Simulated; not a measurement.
# Hf3Te2: relaxation and set-up runs

The task: find the equilibrium structure of Hf3Te2, then run the references that a scan would need.

Program: an electronic-structure code. Level of theory: DFT LDA, scalar-relativistic, plane waves, PAW. These are calculated values, not measurements.

## Step 1: Starting point

The structure is tetragonal, space group I4/mmm (No. 139). The conventional cell has a = 3.684 Å, b = 3.684 Å, c = 18.717 Å, α = 90.00°, β = 90.00°, γ = 90.00°. Hf (site symmetry 4mm) has 4 Te at 2.92 Å and 4 Hf at 3.13 Å as nearest neighbours. Around Hf (site symmetry 4/mmm) lie 2 Te at 3.04 Å and 8 Hf at 3.13 Å. Te (site symmetry 4mm) is surrounded by 5 Hf at 2.92 to 3.04 Å.

Coordinates:

```cif
data_structure
_symmetry_space_group_name_H-M 'I4/mmm'
_symmetry_Int_Tables_number 139
_cell_length_a 3.6837
_cell_length_b 3.6837
_cell_length_c 18.7169
_cell_angle_alpha 90.000
_cell_angle_beta 90.000
_cell_angle_gamma 90.000
_cell_volume 253.97
loop_
_atom_site_label
_atom_site_type_symbol
_atom_site_symmetry_multiplicity
_atom_site_Wyckoff_symbol
_atom_site_fract_x
_atom_site_fract_y
_atom_site_fract_z
_atom_site_occupancy
Hf1 Hf 4 e 0.50000 0.50000 0.40759 1
Hf2 Hf 2 b 0.50000 0.50000 0.00000 1
Te1 Te 4 e 0.00000 0.00000 0.33752 1
```

The structure comes from the Materials Project (structure only).

## Step 2: Quick check of gap, pressure and forces

input.yaml reads:

```yaml
crystal:
  lattice:
    - [-1.8418260314, 1.8418260314, 9.3584356443]
    - [1.8418260314, -1.8418260314, 9.3584356443]
    - [1.8418260314, 1.8418260314, -9.3584356443]
  atoms:
    - { symbol: Hf, position: [0.9075946, 0.9075946, 0.0] }
    - { symbol: Hf, position: [0.09240541, 0.09240541, 0.0] }
    - { symbol: Hf, position: [0.5, 0.5, 0.0] }
    - { symbol: Te, position: [0.33751677, 0.33751677, 0.0] }
    - { symbol: Te, position: [0.66248323, 0.66248323, 0.0] }
basis:
  ecutwfc: 420
kpoints:
  mp_grid: { grid: [8, 8, 8] }
hamiltonian:
  xc: lda
  pseudopotentials: { kind: paw, paw: { folder: soft_1 } }
scf:
  occupations: { method: gaussian, width: 0.1 }
output:
  forces: true
  stress: true
  eigenvalues: true
```

Started as:

```
> dft run input.yaml --threads 4 --pin off --max-ram 8192MiB --backend cpu --events-out ev --progress --plain --runs-dir out
```

The log of the run (excerpt; [...] marks lines left out):

```text
[...]
SCF converged after 12 iterations
Free energy (F): -60090.073324 eV
[...]
E sigma→0 (E₀):  -60090.065190 eV
Entropy (-TS):   -0.016268 eV (-3.254 meV/atom)
Fermi energy:    14.136470 eV
[...]
--- Forces (eV/Å), atoms counted from 1 ---
  atom   1  Hf     0.00000000    -0.00000000     0.16719290
  atom   2  Hf     0.00000000    -0.00000000    -0.16719290
  atom   3  Hf    -0.00000000     0.00000000    -0.00000000
  atom   4  Te     0.00000000     0.00000000     0.28414319
  atom   5  Te     0.00000000     0.00000000    -0.28414319
[...]
--- Stress (GPa, compression-positive) ---
       -4.887372      -0.000000       0.000000
       -0.000000      -4.887372       0.000000
        0.000000       0.000000      -4.922020
  P = ⅓ Tr σ = -4.8989 GPa (-48.989 kbar)
--- Band table (eV; the first three rows and the last of 59) ---
[...]
```

Run time: 28 s. Hardware: 4 threads of Arm Neoverse N1, shared host; peak memory 0.69 GiB.

The probe gives pressure -4.9 GPa, largest force 0.28 eV/Å, gap on this mesh none (metal). By this gap the next run takes a mesh of 14×14×14.

[end of part 1 of 4]
